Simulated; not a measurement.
# CH₄BI: single points with varied inputs

How do the results and run time of CH₄BI respond when the settings are drawn wide?

Program: an electronic-structure code, Gaussian basis. Level of theory: the settings change from run to run. These are calculated values, not measurements.

1 further run of the same task is left out (for a known fault of the program).

## (1) The relaxed structure

An earlier PBE0-D4 in a triple-zeta def2 set relaxation fixed the geometry. I takes a core potential in def2 sets; no spin-orbit term is included.

7 atoms, charge 0, spin multiplicity 1.

Atoms are counted from 1 here; the program's logs count them from 0.

Bond lengths: B1–C2 1.549 Å, B1–H4 1.194 Å, B1–H5 1.194 Å, C2–I3 2.183 Å, C2–H6 1.086 Å, C2–H7 1.086 Å. Angles: C2–B1–H4 119.3°, C2–B1–H5 119.3°, H4–B1–H5 121.3°, B1–C2–I3 82.4°, B1–C2–H6 120.9°, B1–C2–H7 120.9°, I3–C2–H6 105.5°, I3–C2–H7 105.5°, H6–C2–H7 113.1°.

## (2) B97/def2-TZVPP

Set apart from the defaults: atoms shaken by 0.03 Å, a grid of angular degree 11, high accuracy.

in.yaml reads:

```yaml
crystal:
  periodic: [false, false, false]
  atoms:
    - {symbol: B, position_ang: [-0.730139, 0.070600, -0.439946]}
    - {symbol: C, position_ang: [0.570253, 0.373645, 0.370509]}
    - {symbol: I, position_ang: [0.750992, -1.800432, 0.184634]}
    - {symbol: H, position_ang: [-1.727016, -0.146783, 0.125616]}
    - {symbol: H, position_ang: [-0.675913, 0.050663, -1.629631]}
    - {symbol: H, position_ang: [0.479953, 0.579684, 1.460819]}
    - {symbol: H, position_ang: [1.411379, 0.781424, -0.082196]}
basis:
  gaussian: {orbitals: def2-TZVPP, final_grid: {core_spheres: 5, valence_spheres: 4, degree: 11}}
hamiltonian: {xc: {name: B97}}
accuracy: high
output: {forces: true}
```

Launch:

```bash
dft run in.yaml --threads 2 --pin off --events-out ev --progress --plain --max-ram 4352MiB
```

The program printed (excerpt; [...] marks lines left out):

```text
Functional definition: B97
  name "B97"
  cite "Becke, J. Chem. Phys. 107, 8554 (1997) doi:10.1063/1.475007"
[...]
      + integral(e_c_pw_opposite_spin*poly(b97_u_opposite, cos0, cos1, cos2))
2992 factors; integrals over basis functions are off by at most 3.1e-9 eV
[...]
mean field -9880.25339845 eV, -363.0926153167 hartree, gradient 3.5e-8 eV, S^2 0.000000; 0 other end points of the search recorded, 0 dependent functions left out
[...]
reference -9880.25340048 eV, -363.0926153914 hartree; 20, 20 occupied and 148, 148 virtual orbitals, 2992 factors
Total energy: -9880.25340048 eV, -363.0926153914 hartree
Atom 0 at    -0.730139     0.070600    -0.439946 Å, force     0.514076     0.079662    -0.384796 eV/Å
Atom 1 at     0.570253     0.373645     0.370509 Å, force    -1.959482    -0.507372     1.536672 eV/Å
Atom 2 at     0.750992    -1.800432     0.184634 Å, force     0.283102    -0.287152     0.141189 eV/Å
Atom 3 at    -1.727016    -0.146783     0.125616 Å, force    -0.556226     0.001316     0.291972 eV/Å
Atom 4 at    -0.675913     0.050663    -1.629631 Å, force    -0.054139     0.171238    -0.009840 eV/Å
Atom 5 at     0.479953     0.579684     1.460819 Å, force     0.216133    -0.140318    -0.819988 eV/Å
Atom 6 at     1.411379     0.781424    -0.082196 Å, force     1.556535     0.682626    -0.755211 eV/Å
Dipole moment:     0.226018     0.103187     0.155808 e Å
```

Run time: 10 s. Hardware: 2 threads of Arm Neoverse V2, shared host; peak memory 0.73 GiB.

Largest force 2.541 eV/Å, dipole 1.41 D.

## (3) B2GP-PLYP/def2-TZVPP

This run has the search for lower states set to off.

in.yaml reads:

```yaml
crystal:
  periodic: [false, false, false]
  atoms:
    - {symbol: B, position_ang: [-0.738665, 0.056238, -0.444450]}
    - {symbol: C, position_ang: [0.542132, 0.360695, 0.371426]}
    - {symbol: I, position_ang: [0.815929, -1.797775, 0.197634]}
    - {symbol: H, position_ang: [-1.760834, -0.165194, 0.132481]}
    - {symbol: H, position_ang: [-0.699250, 0.112034, -1.636942]}
    - {symbol: H, position_ang: [0.489203, 0.562538, 1.437115]}
    - {symbol: H, position_ang: [1.412785, 0.803466, -0.103065]}
basis:
  gaussian: {orbitals: def2-TZVPP}
hamiltonian: {xc: {name: B2GP-PLYP}}
scf: {lower_state_search: off}
output: {forces: true}
```

The command is unchanged.

The program printed (excerpt; [...] marks lines left out):

```text
Functional definition: B2GP-PLYP
  name "B2GP-PLYP"
  cite "Karton, Tarnopolsky, Lamère, Schatz & Martin, J. Phys. Chem. A 112, 12868 (2008) doi:10.1021/jp801805p"
  cite "Becke, Phys. Rev. A 38, 3098 (1988) doi:10.1103/PhysRevA.38.3098"
  cite "Lee, Yang & Parr, Phys. Rev. B 37, 785 (1988) doi:10.1103/PhysRevB.37.785"
[...]
1156 factors; integrals over basis functions are off by at most 1.5e-3 eV
[...]
mean field -9863.18349083 eV, -362.4653077821 hartree, gradient 8.2e-6 eV, S^2 0.000000; 0 other end points of the search recorded, 0 dependent functions left out
6 core orbitals not correlated: weight in the atoms' cores, before any rotation towards them, 1.000 or more for the frozen orbitals, at most 0.000 for the correlated occupied ones
reference -9863.18359898 eV, -362.4653117564 hartree; 14, 14 occupied and 148, 148 virtual orbitals, 1156 factors
second order -24.01613901 eV of doubles, -0.00000000 eV of singles
[...]
Total energy: -9871.82940902 eV, -362.7830394152 hartree
Atom 0 at    -0.738665     0.056238    -0.444450 Å, force    -0.223234     0.112483    -0.116727 eV/Å
Atom 1 at     0.542132     0.360695     0.371426 Å, force     0.106548     0.152977     0.087725 eV/Å
Atom 2 at     0.815929    -1.797775     0.197634 Å, force     0.119704    -0.199154     0.040876 eV/Å
Atom 3 at    -1.760834    -0.165194     0.132481 Å, force     0.172528     0.042485    -0.101282 eV/Å
Atom 4 at    -0.699250     0.112034    -1.636942 Å, force    -0.011260    -0.005641     0.203912 eV/Å
Atom 5 at     0.489203     0.562538     1.437115 Å, force    -0.000711    -0.030672    -0.193222 eV/Å
Atom 6 at     1.412785     0.803466    -0.103065 Å, force    -0.163575    -0.072477     0.078718 eV/Å
Dipole moment:     0.219285     0.124400     0.151008 e Å
Checks for a lower state left out: starts, cluster_reference, orbital_swaps, neighbouring_geometries, increment
```

It took 9.5 s on 2 threads of Arm Neoverse V2, shared host; peak memory 0.53 GiB.

Largest force 0.276 eV/Å, dipole 1.41 D.

## (4) B2PLYP/def2-TZVP

Options: unrestricted orbitals, the search for lower states set to full.

Changes to in.yaml since step 3:

```diff
@@ -11,5 +11,6 @@
 basis:
-  gaussian: {orbitals: def2-TZVPP}
-hamiltonian: {xc: {name: B2GP-PLYP}}
-scf: {lower_state_search: off}
+  gaussian: {orbitals: def2-TZVP}
+magnetization: {spin_polarized: true, initial_magnetization: 0}
+hamiltonian: {xc: {name: B2PLYP}}
+scf: {lower_state_search: full}
 output: {forces: true}
```

The command is unchanged.

The program printed (excerpt; [...] marks lines left out):

```text
Functional definition: B2PLYP
  name "B2PLYP"
  cite "Grimme, J. Chem. Phys. 124, 034108 (2006) doi:10.1063/1.2148954"
  cite "Becke, Phys. Rev. A 38, 3098 (1988) doi:10.1103/PhysRevA.38.3098"
  cite "Lee, Yang & Parr, Phys. Rev. B 37, 785 (1988) doi:10.1103/PhysRevB.37.785"
[...]
1067 factors; integrals over basis functions are off by at most 1.2e-3 eV
[...]
mean field -9866.61650916 eV, -362.5914688786 hartree, gradient 6.7e-6 eV, S^2 0.000000; 0 other end points of the search recorded, 0 dependent functions left out
6 core orbitals not correlated: weight in the atoms' cores, before any rotation towards them, 1.000 or more for the frozen orbitals, at most 0.000 for the correlated occupied ones
reference -9866.61665373 eV, -362.5914741917 hartree; 14, 14 occupied and 116, 116 virtual orbitals, 1067 factors
second order -24.78131983 eV of doubles, -0.00000000 eV of singles
[...]
Total energy: -9873.30761009 eV, -362.8373623024 hartree
Atom 0 at    -0.738665     0.056238    -0.444450 Å, force    -0.212904     0.120249    -0.109297 eV/Å
Atom 1 at     0.542132     0.360695     0.371426 Å, force     0.033808     0.197631     0.051103 eV/Å
Atom 2 at     0.815929    -1.797775     0.197634 Å, force     0.147293    -0.335052     0.036145 eV/Å
Atom 3 at    -1.760834    -0.165194     0.132481 Å, force     0.112871     0.033793    -0.069954 eV/Å
Atom 4 at    -0.699250     0.112034    -1.636942 Å, force    -0.011566     0.001171     0.136313 eV/Å
Atom 5 at     0.489203     0.562538     1.437115 Å, force     0.002656     0.000523    -0.084716 eV/Å
Atom 6 at     1.412785     0.803466    -0.103065 Å, force    -0.072159    -0.018315     0.040406 eV/Å
Dipole moment:     0.223929     0.121183     0.153289 e Å
```

It took 12 s on 2 threads of Arm Neoverse V2, shared host; peak memory 0.76 GiB.

Largest force 0.368 eV/Å, dipole 1.43 D, ⟨S²⟩ 0.000.

## (5) revPBE/def2-mTZVPP

Options: charge +1, multiplicity 2, restricted open-shell orbitals, the search for lower states set to light.

Changes to in.yaml since step 4:

```diff
@@ -11,6 +11,7 @@
 basis:
-  gaussian: {orbitals: def2-TZVP}
-magnetization: {spin_polarized: true, initial_magnetization: 0}
-hamiltonian: {xc: {name: B2PLYP}}
-scf: {lower_state_search: full}
+  gaussian: {orbitals: def2-mTZVPP}
+total_charge: 1
+magnetization: {spin_polarized: false, initial_magnetization: 1}
+hamiltonian: {xc: {name: revPBE}}
+scf: {lower_state_search: light}
 output: {forces: true}
```

Same command.

The program printed (excerpt; [...] marks lines left out):

```text
Functional definition: revPBE
  name "revPBE"
  cite "Zhang & Yang, Phys. Rev. Lett. 80, 890 (1998) doi:10.1103/PhysRevLett.80.890"
  cite "Perdew, Burke & Ernzerhof, Phys. Rev. Lett. 77, 3865 (1996) doi:10.1103/PhysRevLett.77.3865"
[...]
903 factors; their error is unknown
[...]
mean field -9867.86915301 eV, -362.6375026911 hartree, gradient 1.4e-6 eV, S^2 0.750000; 5 other end points of the search recorded, 0 dependent functions left out
[...]
reference -9867.86920101 eV, -362.6375044550 hartree; 20, 19 occupied and 74, 75 virtual orbitals, 903 factors
Total energy: -9867.86920101 eV, -362.6375044550 hartree
Atom 0 at    -0.738665     0.056238    -0.444450 Å, force     0.175798     0.250655     0.145094 eV/Å
Atom 1 at     0.542132     0.360695     0.371426 Å, force     0.095477     0.637685     0.156913 eV/Å
Atom 2 at     0.815929    -1.797775     0.197634 Å, force    -0.025298    -0.692922    -0.123254 eV/Å
Atom 3 at    -1.760834    -0.165194     0.132481 Å, force    -0.501909    -0.271178     0.002829 eV/Å
Atom 4 at    -0.699250     0.112034    -1.636942 Å, force    -0.201899    -0.192558    -0.498058 eV/Å
Atom 5 at     0.489203     0.562538     1.437115 Å, force     0.062425     0.090406     0.435729 eV/Å
Atom 6 at     1.412785     0.803466    -0.103065 Å, force     0.395407     0.177913    -0.119253 eV/Å
Dipole moment:    -0.002117     0.342672     0.052356 e Å
```

It took 5.5 s on 2 threads of Arm Neoverse V2, shared host.

Largest force 0.704 eV/Å.

## (6) PBE0-DH/x2c-TZVPPall

Options: a point charge of 1.00 e beside it, high accuracy.

Changes to in.yaml since step 5:

```diff
@@ -11,7 +11,4 @@
 basis:
-  gaussian: {orbitals: def2-mTZVPP}
-total_charge: 1
-magnetization: {spin_polarized: false, initial_magnetization: 1}
-hamiltonian: {xc: {name: revPBE}}
-scf: {lower_state_search: light}
-output: {forces: true}
+  gaussian: {orbitals: x2c-TZVPPall, point_charges: [{charge: 1.00, position_ang: [5.235, -0.706, -0.195]}]}
+hamiltonian: {xc: {name: PBE0-DH}}
+accuracy: high
```

Launched as before.

The program printed (excerpt; [...] marks lines left out):

```text
Functional definition: PBE0-DH
  name "PBE0-DH"
  cite "Brémond & Adamo, J. Chem. Phys. 135, 024106 (2011) doi:10.1063/1.3604569"
  cite "Perdew, Burke & Ernzerhof, Phys. Rev. Lett. 77, 3865 (1996) doi:10.1103/PhysRevLett.77.3865"
[...]
3106 factors; integrals over basis functions are off by at most 6.4e-9 eV
[...]
mean field -195389.82141972 eV, -7180.4434971970 hartree, gradient 3.3e-8 eV, S^2 0.000000; 0 other end points of the search recorded, 0 dependent functions left out
20 core orbitals not correlated: weight in the atoms' cores, before any rotation towards them, 1.000 or more for the frozen orbitals, at most 0.000 for the correlated occupied ones
reference -195389.82142143 eV, -7180.4434972597 hartree; 14, 14 occupied and 144, 144 virtual orbitals, 3106 factors
second order -25.62568761 eV of doubles, -0.00000000 eV of singles
Total energy: -195393.02463238 eV, -7180.5612130910 hartree
Relativity: scalar
```

Run time: 18 s. Hardware: 2 threads of Arm Neoverse V2, shared host; peak memory 0.89 GiB.

## (7) SVWN5/def2-TZVP

Set apart from the defaults: high accuracy, the search for lower states set to full.

Changes to in.yaml since step 6:

```diff
@@ -11,4 +11,5 @@
 basis:
-  gaussian: {orbitals: x2c-TZVPPall, point_charges: [{charge: 1.00, position_ang: [5.235, -0.706, -0.195]}]}
-hamiltonian: {xc: {name: PBE0-DH}}
+  gaussian: {orbitals: def2-TZVP}
+hamiltonian: {xc: {name: SVWN5}}
 accuracy: high
+scf: {lower_state_search: full}
```

Launched as before.

The program printed:

```text
Functional definition: SVWN5
  name "SVWN5"
  cite "Dirac, Proc. Camb. Phil. Soc. 26, 376 (1930) doi:10.1017/S0305004100016108"
  cite "Slater, Phys. Rev. 81, 385 (1951) doi:10.1103/PhysRev.81.385"
  cite "Vosko, Wilk & Nusair, Can. J. Phys. 58, 1200 (1980) doi:10.1139/p80-159"
  exchange = slater_x
  correlation = vwn5_c
2526 factors; integrals over basis functions are off by at most 3.7e-9 eV
mean field evaluation 1: about -9831.7473 eV, gradient 8.3e1 eV
mean field evaluation 2: about -9831.7431 eV, gradient 8.3e1 eV
mean field evaluation 4: about -9849.1913 eV, gradient 2.4e1 eV
mean field evaluation 8: about -9850.1858 eV, gradient 2.7e-1 eV
mean field evaluation 16: about -9850.1854 eV, gradient 4.7e-5 eV
mean field evaluation 32: about -9803.3510 eV, gradient 4.2e1 eV
mean field -9850.18536178 eV, -361.9876353500 hartree, gradient 4.2e-8 eV, S^2 0.000000; 1 other end points of the search recorded, 0 dependent functions left out
reference -9850.18536506 eV, -361.9876354706 hartree; 20, 20 occupied and 116, 116 virtual orbitals, 2526 factors
Total energy: -9850.18536506 eV, -361.9876354706 hartree
```

It took 4.7 s on 2 threads of Arm Neoverse V2, shared host; peak memory 0.43 GiB.

## (8) BCCD(T)/def2-SVPD

This run has unrestricted orbitals, correlated electrons set to all.

Changes to in.yaml since step 7:

```diff
@@ -11,5 +11,5 @@
 basis:
-  gaussian: {orbitals: def2-TZVP}
-hamiltonian: {xc: {name: SVWN5}}
-accuracy: high
-scf: {lower_state_search: full}
+  gaussian: {orbitals: def2-SVPD}
+magnetization: {spin_polarized: true, initial_magnetization: 0}
+hamiltonian: {xc: {name: HF}}
+correlation: {method: bccd_t, electrons: all}
```

The command is unchanged.

The program printed (excerpt; [...] marks lines left out):

```text
Functional definition: HF
  name "HF"
  cite "Fock, Z. Phys. 61, 126 (1930) doi:10.1007/BF01340294"
  parent pbe
[...]
1159 factors; integrals over basis functions are off by at most 1.1e-3 eV
[...]
mean field -9835.96200861 eV, -361.4649367619 hartree, gradient 1.8e-6 eV, S^2 0.000000; 0 other end points of the search recorded, 0 dependent functions left out
reference -9835.96200861 eV, -361.4649367619 hartree; 20, 20 occupied and 87, 87 virtual orbitals, 1159 factors
second order -10.77153351 eV of doubles, -0.00000000 eV of singles
cycle   1  -11.32934683 eV  change   -5.6e-1 eV  update   8.5e-2
[...]
cycle   9  -11.67828255 eV  change   -7.9e-6 eV  update   2.0e-5
perturbative correction -0.42164582 eV, -0.0154951982 hartree
Total energy: -9848.06193699 eV, -361.9096009282 hartree
```

Run time: 91 s. Hardware: 2 threads of Arm Neoverse V2, shared host; peak memory 2.1 GiB.

⟨S²⟩ 0.000.

## (9) All runs side by side

```csv
level,charge,multiplicity,geometry,functions,energy (eV),time
B97/def2-TZVPP,0,1,shaken,168,-9880.253,10 s
B2GP-PLYP/def2-TZVPP,0,1,relaxed,168,-9871.829,9.5 s
B2PLYP/def2-TZVP,0,1,relaxed,136,-9873.308,12 s
revPBE/def2-mTZVPP,1,2,relaxed,94,-9867.869,5.5 s
PBE0-DH/x2c-TZVPPall,0,1,"relaxed, point charge",178,-195393.025,18 s
SVWN5/def2-TZVP,0,1,relaxed,136,-9850.185,4.7 s
BCCD(T)/def2-SVPD,0,1,relaxed,107,-9848.062,91 s
```

## (10) What came out

| quantity | value |
| --- | --- |
| runs | 7 |
| quickest | SVWN5/def2-TZVP, 4.7 s |
| slowest | BCCD(T)/def2-SVPD, 91 s |
| spread of total energies, same state and geometry | 25.2 eV |
| dipole, same state and geometry | 1.41 to 1.43 D |

**Reading.** Run time spans a factor of 19, from SVWN5/def2-TZVP to BCCD(T)/def2-SVPD. The jobs differ in tasks and options as well as level. The totals spread over 25 eV; they can't be compared across methods or bases. At the PBE0-D4/def2-TZVP geometry and in the same state, runs without warnings or point charges leave forces up to 0.37 eV/Å (B2PLYP/def2-TZVP), against 2.5 eV/Å where the atoms were moved.
